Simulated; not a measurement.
# Ga2SeS: the cost of one run

Computed with an electronic-structure code (DFT LDA, scalar-relativistic, plane waves, PAW, unless a step's input says otherwise).

## Step 1: The system as given

It takes space group P-3m1 (No. 164, trigonal). The conventional cell has a = 3.625 Å, b = 3.625 Å, c = 15.484 Å, α = 90.00°, β = 90.00°, γ = 120.00°. Ga (site symmetry 3m) has 1 Ga at 2.41 Å and 3 Se at 2.41 Å as nearest neighbours. Ga (site symmetry 3m) is surrounded by 3 S at 2.33 Å and 1 Ga at 2.41 Å. Se (site symmetry 3m) has 3 Ga at 2.41 Å as nearest neighbours. S (site symmetry 3m) has 3 Ga at 2.33 Å as nearest neighbours.

As a file:

```cif
data_structure
_symmetry_space_group_name_H-M 'P 1'
_symmetry_Int_Tables_number 1
_cell_length_a 3.6247
_cell_length_b 3.6247
_cell_length_c 15.4839
_cell_angle_alpha 90.000
_cell_angle_beta 90.000
_cell_angle_gamma 120.000
_cell_volume 176.18
loop_
_atom_site_label
_atom_site_type_symbol
_atom_site_fract_x
_atom_site_fract_y
_atom_site_fract_z
_atom_site_occupancy
Ga1 Ga 0.33333 0.66667 0.32016 1
Ga2 Ga 0.66667 0.33333 0.67984 1
Ga3 Ga 0.66667 0.33333 0.83527 1
Ga4 Ga 0.33333 0.66667 0.16473 1
Se1 Se 0.66667 0.33333 0.39785 1
Se2 Se 0.33333 0.66667 0.60215 1
S1 S 0.33333 0.66667 0.90213 1
S2 S 0.66667 0.33333 0.09787 1
```

It goes back to an entry of the Materials Project, which need not be the stable form.

This cell was relaxed beforehand with the same method: volume 22.02 Å³/atom, gap on the mesh 1.21 eV.

## Step 2: The scan

The energy is mapped over two normal modes frozen in (zone-centre modes of the cell shown).

First coordinate, amplitude of mode 4 (20 cm⁻¹), largest displacement: 7 values from −0.6 Å. Second coordinate, amplitude of mode 16 (221 cm⁻¹), largest displacement: 7 values from −0.160 Å.

Nothing else is relaxed (the cell and all other modes fixed). Energies count from the relaxed high-symmetry cell. Points are written as (first, second).

The modes come from a phonon run on the reference cell, made beforehand.

Displacement patterns for an amplitude of 1 (Å):

```
atom      x1     y1     z1     x2      y2     z2
 Ga1   1.000  0.000  0.000  0.000  -0.008  0.000
 Ga2  -1.000  0.000  0.000  0.000   1.000  0.000
 Ga3  -0.949  0.000  0.000  0.000  -0.038  0.000
 Ga4   0.949  0.000  0.000  0.000   0.000  0.000
 Se5   0.993  0.000  0.000  0.000   0.011  0.000
 Se6  -0.993  0.000  0.000  0.000  -0.885  0.000
  S7  -0.937  0.000  0.000  0.000   0.080  0.000
  S8   0.937  0.000  0.000  0.000  -0.001  0.000
```

## Step 3: The run at (0.0 Å, −0.160 Å)

input.yaml reads:

```yaml
crystal:
  lattice:
    - [3.624706712, 0.0, 0.0]
    - [-1.812353356, 3.1390880939, 0.0]
    - [0.0, 0.0, 15.4838738876]
  atoms:
    - { symbol: Ga, position: [0.3335281486, 0.6670562971, 0.3201595637] }
    - { symbol: Ga, position: [0.6411815584, 0.2823631168, 0.6798404363] }
    - { symbol: Ga, position: [0.6676442106, 0.3352884212, 0.8352664845] }
    - { symbol: Ga, position: [0.33333861, 0.66667722, 0.1647335155] }
    - { symbol: Se, position: [0.6663966412, 0.3327932825, 0.3978463794] }
    - { symbol: Se, position: [0.3558753408, 0.7117506815, 0.6021536206] }
    - { symbol: S, position: [0.3313041373, 0.6626082747, 0.9021282674] }
    - { symbol: S, position: [0.6666980215, 0.333396043, 0.0978717326] }
basis:
  ecutwfc: 420
kpoints:
  mp_grid: { grid: [9, 9, 2] }
hamiltonian:
  xc: lda
scf:
  occupations: { method: gaussian, width: 0.05 }
output:
  forces: true
  stress: true
  eigenvalues: true
  write_density: true
  write_potential: true
  elf: true
  volumetric_format: npy
```

On the command line:

```console
$ dft run input.yaml --threads 2 --pin off --max-ram 4096MiB --backend cpu --events-out ev --progress --plain --runs-dir out
```

Q: Estimate wall time and peak memory on 2 threads of Intel Xeon 6975P-C (Granite Rapids), shared host.

About 18 s, with a peak of 0.79 GiB.
